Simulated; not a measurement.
# C₂H₆AlFS: a spread of methods and bases, part 2 of 2

Gaussian basis; the settings change from run to run. Earlier steps stand in the parts before.

### 7 wB97M-V/def2-TZVP

Options: relativity set to none, the search for lower states set to light.

in.yaml

```yaml
crystal:
  periodic: [false, false, false]
  atoms:
    - {symbol: C, position_ang: [-1.127309, -0.535185, 1.230293]}
    - {symbol: Al, position_ang: [0.521712, 0.338653, 0.659813]}
    - {symbol: C, position_ang: [1.253268, -0.056827, -1.129540]}
    - {symbol: F, position_ang: [1.104050, -1.218327, -1.841291]}
    - {symbol: S, position_ang: [0.105383, 1.265526, -1.724330]}
    - {symbol: H, position_ang: [-1.568421, -1.158513, 0.447755]}
    - {symbol: H, position_ang: [-0.927029, -1.187059, 2.087354]}
    - {symbol: H, position_ang: [-1.881159, 0.187375, 1.555560]}
    - {symbol: H, position_ang: [1.383601, 1.336625, 1.539839]}
    - {symbol: H, position_ang: [2.236936, 0.370794, -1.349040]}
    - {symbol: H, position_ang: [-1.035633, 0.599939, -1.455813]}
basis:
  gaussian: {orbitals: def2-TZVP}
hamiltonian: {xc: {name: wB97M-V}, pseudopotentials: {relativity: none}}
scf: {lower_state_search: light}
output: {forces: true}
```

Command:

```bash
> dft run in.yaml --threads 4 --pin off --events-out ev --progress --plain --max-ram 10444MiB
```

Standard output, cut to the lines that bear on the results:

```text
Functional definition: wB97M-V
  name "wB97M-V"
  cite "Mardirossian & Head-Gordon, J. Chem. Phys. 144, 214110 (2016) doi:10.1063/1.4952647"
  cite "Becke, J. Chem. Phys. 107, 8554 (1997) doi:10.1063/1.475007"
  cite "Vydrov & Van Voorhis, J. Chem. Phys. 133, 244103 (2010) doi:10.1063/1.3521275"
  # Of w^i u^j: cxij and so on, Table III.
[...]
  gx(w, u) = 1 - cx + cx01*u + cx10*w
  gss(w, u) = css00 + css04*u^4 + css10*w + css20*w^2 + css43*w^4*u^3
  gos(w, u) = cos00 + cos10*w + (cos20 + cos21*u)*w^2 + (cos60 + cos61*u)*w^6
[...]
      + integral(e_c_pw_mod_opposite_spin*gos(b97_w_opposite, b97_u_opposite)) + vv10(b, c)
1303 factors; their error is unknown
338 factors; integrals over basis functions are off by at most 1.1e-5 eV
[...]
Atom 1 at     0.521712     0.338653     0.659813 Å, force     0.069163     0.030255     0.096475 eV/Å
Atom 2 at     1.253268    -0.056827    -1.129540 Å, force     0.150658     0.265481     0.236532 eV/Å
Atom 3 at     1.104050    -1.218327    -1.841291 Å, force    -0.068927    -0.230609    -0.163210 eV/Å
Atom 4 at     0.105383     1.265526    -1.724330 Å, force    -0.113536     0.007022    -0.071627 eV/Å
Atom 5 at    -1.568421    -1.158513     0.447755 Å, force     0.017562     0.028647     0.031599 eV/Å
Atom 6 at    -0.927029    -1.187059     2.087354 Å, force    -0.017792     0.031160    -0.041822 eV/Å
Atom 7 at    -1.881159     0.187375     1.555560 Å, force     0.032860    -0.033078    -0.016286 eV/Å
Atom 8 at     1.383601     1.336625     1.539839 Å, force    -0.078482    -0.084514    -0.073351 eV/Å
Atom 9 at     2.236936     0.370794    -1.349040 Å, force    -0.064449    -0.035545     0.010055 eV/Å
Atom 10 at    -1.035633     0.599939    -1.455813 Å, force     0.062580     0.027908    -0.017309 eV/Å
Dipole moment:    -0.110973     0.055336     0.085216 e Å
```

Wall time 10 s (4 threads of Arm Neoverse V1, shared host); peak memory 0.72 GiB.

Largest force 0.386 eV/Å, dipole 0.72 D.

### 8 SVWN5/6-31++G**

Edit in.yaml of step 7 so:

```diff
@@ -15,5 +15,3 @@
 basis:
-  gaussian: {orbitals: def2-TZVP}
-hamiltonian: {xc: {name: wB97M-V}, pseudopotentials: {relativity: none}}
-scf: {lower_state_search: light}
-output: {forces: true}
+  gaussian: {orbitals: "6-31++G**"}
+hamiltonian: {xc: {name: SVWN5}}
```

Launched as before.

Standard output:

```text
Functional definition: SVWN5
  name "SVWN5"
  cite "Dirac, Proc. Camb. Phil. Soc. 26, 376 (1930) doi:10.1017/S0305004100016108"
  cite "Slater, Phys. Rev. 81, 385 (1951) doi:10.1103/PhysRev.81.385"
  cite "Vosko, Wilk & Nusair, Can. J. Phys. 58, 1200 (1980) doi:10.1139/p80-159"
  exchange = slater_x
  correlation = vwn5_c
1386 factors; their error is unknown
mean field evaluation 1: about -22200.4190 eV, gradient 8.2e1 eV
mean field evaluation 2: about -22163.4657 eV, gradient 1.3e2 eV
mean field evaluation 4: about -22216.0288 eV, gradient 1.7e1 eV
mean field evaluation 8: about -22216.8085 eV, gradient 1.7e-1 eV
mean field evaluation 16: about -22216.7176 eV, gradient 2.9e-4 eV
mean field -22216.71759248 eV, -816.4493124915 hartree, gradient 2.4e-5 eV, S^2 0.000000; 0 other end points of the search recorded, 0 dependent functions left out
reference -22216.71766945 eV, -816.4493153203 hartree; 28, 28 occupied and 111, 111 virtual orbitals, 1386 factors
Total energy: -22216.71766945 eV, -816.4493153203 hartree
```

Wall time 0.9 s (4 threads of Arm Neoverse V1, shared host).

### 9 revPBE/def2-mTZVPP

Options: atoms shaken by 0.08 Å, D3(BJ) with three-body dispersion, high accuracy.

in.yaml

```yaml
crystal:
  periodic: [false, false, false]
  atoms:
    - {symbol: C, position_ang: [-0.944573, -0.649347, 1.293826]}
    - {symbol: Al, position_ang: [0.694105, 0.447299, 0.556473]}
    - {symbol: C, position_ang: [1.309991, -0.127718, -1.009752]}
    - {symbol: F, position_ang: [0.962259, -1.089465, -1.706276]}
    - {symbol: S, position_ang: [0.010779, 1.342412, -1.782774]}
    - {symbol: H, position_ang: [-1.451707, -1.135360, 0.295867]}
    - {symbol: H, position_ang: [-0.997623, -1.262335, 2.072144]}
    - {symbol: H, position_ang: [-1.801286, 0.136001, 1.592094]}
    - {symbol: H, position_ang: [1.411345, 1.312328, 1.484579]}
    - {symbol: H, position_ang: [2.136016, 0.418072, -1.381883]}
    - {symbol: H, position_ang: [-1.016600, 0.605844, -1.388123]}
basis:
  gaussian: {orbitals: def2-mTZVPP}
hamiltonian: {xc: {name: revPBE}, dispersion: d3bjatm}
accuracy: high
```

Launched as before.

Standard output:

```text
Functional definition: revPBE
  name "revPBE"
  cite "Zhang & Yang, Phys. Rev. Lett. 80, 890 (1998) doi:10.1103/PhysRevLett.80.890"
  cite "Perdew, Burke & Ernzerhof, Phys. Rev. Lett. 77, 3865 (1996) doi:10.1103/PhysRevLett.77.3865"
  parameter kappa = 1.245
  parameter beta = 0.06672455060314922
  exchange = pbe_x(kappa = kappa, mu = beta*pi^2/3)
  correlation = pbe_c(beta = beta)
3080 factors; integrals over basis functions are off by at most 1.4e-8 eV
mean field evaluation 1: about -22303.5951 eV, gradient 7.2e1 eV
mean field evaluation 2: about -22273.9898 eV, gradient 1.1e2 eV
mean field evaluation 4: about -22314.9337 eV, gradient 1.7e1 eV
mean field evaluation 8: about -22315.7451 eV, gradient 4.1e-1 eV
mean field evaluation 16: about -22315.7456 eV, gradient 4.5e-5 eV
mean field -22315.74559317 eV, -820.0885243932 hartree, gradient 1.9e-8 eV, S^2 0.000000; 0 other end points of the search recorded, 0 dependent functions left out
reference -22315.74559818 eV, -820.0885245775 hartree; 28, 28 occupied and 113, 113 virtual orbitals, 3080 factors
Total energy: -22316.33682582 eV, -820.1102517926 hartree
```

It took 4.6 s on 4 threads of Arm Neoverse V1, shared host; peak memory 0.52 GiB.

### 10 PBE0-DH/cc-pVTZ-DK

Set apart from the defaults: the search for lower states set to full.

in.yaml

```yaml
crystal:
  periodic: [false, false, false]
  atoms:
    - {symbol: C, position_ang: [-1.127309, -0.535185, 1.230293]}
    - {symbol: Al, position_ang: [0.521712, 0.338653, 0.659813]}
    - {symbol: C, position_ang: [1.253268, -0.056827, -1.129540]}
    - {symbol: F, position_ang: [1.104050, -1.218327, -1.841291]}
    - {symbol: S, position_ang: [0.105383, 1.265526, -1.724330]}
    - {symbol: H, position_ang: [-1.568421, -1.158513, 0.447755]}
    - {symbol: H, position_ang: [-0.927029, -1.187059, 2.087354]}
    - {symbol: H, position_ang: [-1.881159, 0.187375, 1.555560]}
    - {symbol: H, position_ang: [1.383601, 1.336625, 1.539839]}
    - {symbol: H, position_ang: [2.236936, 0.370794, -1.349040]}
    - {symbol: H, position_ang: [-1.035633, 0.599939, -1.455813]}
basis:
  gaussian: {orbitals: cc-pVTZ-DK}
hamiltonian: {xc: {name: PBE0-DH}}
scf: {lower_state_search: full}
output: {forces: true}
```

The command is unchanged.

Standard output, cut to the lines that bear on the results:

```text
Functional definition: PBE0-DH
  name "PBE0-DH"
  cite "Brémond & Adamo, J. Chem. Phys. 135, 024106 (2011) doi:10.1063/1.3604569"
  cite "Perdew, Burke & Ernzerhof, Phys. Rev. Lett. 77, 3865 (1996) doi:10.1103/PhysRevLett.77.3865"
[...]
1398 factors; integrals over basis functions are off by at most 1.0e-3 eV
[...]
mean field -22351.20699514 eV, -821.3917068790 hartree, gradient 5.3e-6 eV, S^2 0.000000; 0 other end points of the search recorded, 0 dependent functions left out
13 core orbitals not correlated: weight in the atoms' cores, before any rotation towards them, 1.000 or more for the frozen orbitals, at most 0.000 for the correlated occupied ones
reference -22351.20701697 eV, -821.3917076815 hartree; 15, 15 occupied and 214, 214 virtual orbitals, 1398 factors
second order -28.70891844 eV of doubles, -0.00000000 eV of singles
[...]
Atom 1 at     0.521712     0.338653     0.659813 Å, force     0.027333    -0.017429    -0.002567 eV/Å
Atom 2 at     1.253268    -0.056827    -1.129540 Å, force     0.125304    -0.122361    -0.100872 eV/Å
Atom 3 at     1.104050    -1.218327    -1.841291 Å, force     0.004964     0.260222     0.140697 eV/Å
Atom 4 at     0.105383     1.265526    -1.724330 Å, force    -0.070871    -0.084962    -0.006383 eV/Å
Atom 5 at    -1.568421    -1.158513     0.447755 Å, force     0.052302     0.081386     0.102438 eV/Å
Atom 6 at    -0.927029    -1.187059     2.087354 Å, force    -0.030629     0.080486    -0.108349 eV/Å
Atom 7 at    -1.881159     0.187375     1.555560 Å, force     0.092030    -0.095014    -0.039546 eV/Å
Atom 8 at     1.383601     1.336625     1.539839 Å, force    -0.023525    -0.024514    -0.023004 eV/Å
Atom 9 at     2.236936     0.370794    -1.349040 Å, force    -0.161274    -0.067673     0.011200 eV/Å
Atom 10 at    -1.035633     0.599939    -1.455813 Å, force     0.093964     0.051078    -0.028720 eV/Å
Dipole moment:    -0.113014     0.042554     0.090567 e Å
```

It took 15 s on 4 threads of Arm Neoverse V1, shared host; peak memory 0.79 GiB.

Largest force 0.296 eV/Å, dipole 0.73 D.

### 11 The runs in one table

```tsv
level	charge	multiplicity	geometry	functions	energy (eV)	time
r2SCAN0/def2-SVPD	0	3	relaxed, point charge	162	-22302.670	18 s
B2GP-PLYP/def2-TZVPP	-1	2	relaxed	261	-22308.906	45 s
wB97M-V/def2-SVPD	0	1	relaxed	162	-22309.071	52 s
PBE0/def2-SVP	-1	2	relaxed, point charge	108	-22304.816	3.6 s
SPW92/pcseg-2	-1	2	relaxed	242	-22219.467	4.9 s
wB97M-V/def2-TZVP	0	1	relaxed	203	-22320.402	10 s
SVWN5/6-31++G**	0	1	relaxed	139	-22216.718	0.9 s
revPBE/def2-mTZVPP	0	1	shaken	141	-22316.337	4.6 s
PBE0-DH/cc-pVTZ-DK	0	1	relaxed	242	-22354.796	15 s
```

### 12 What came out

The summary covers parts 1 to 2.

```
                                         quantity                    value
                                             runs                        9
                                         quickest   SVWN5/6-31++G**, 0.9 s
                                          slowest  wB97M-V/def2-SVPD, 52 s
spread of total energies, same state and geometry                 138.1 eV
                  dipole, same state and geometry           0.72 to 0.73 D
```

**Reading.** Run time spans a factor of 58, from SVWN5/6-31++G** to wB97M-V/def2-SVPD. The jobs differ in tasks and options as well as level. The totals spread over 138 eV; they can't be compared across methods or bases. Some of these runs are scalar-relativistic and others not, which shifts the totals of all-electron atoms past neon by several eV an atom and more; core potentials, where a basis has them, take the core out of the total altogether. At the PBE0-D4/def2-TZVP geometry and in the same state, the sound runs without point charges leave forces up to 0.39 eV/Å (wB97M-V/def2-TZVP).
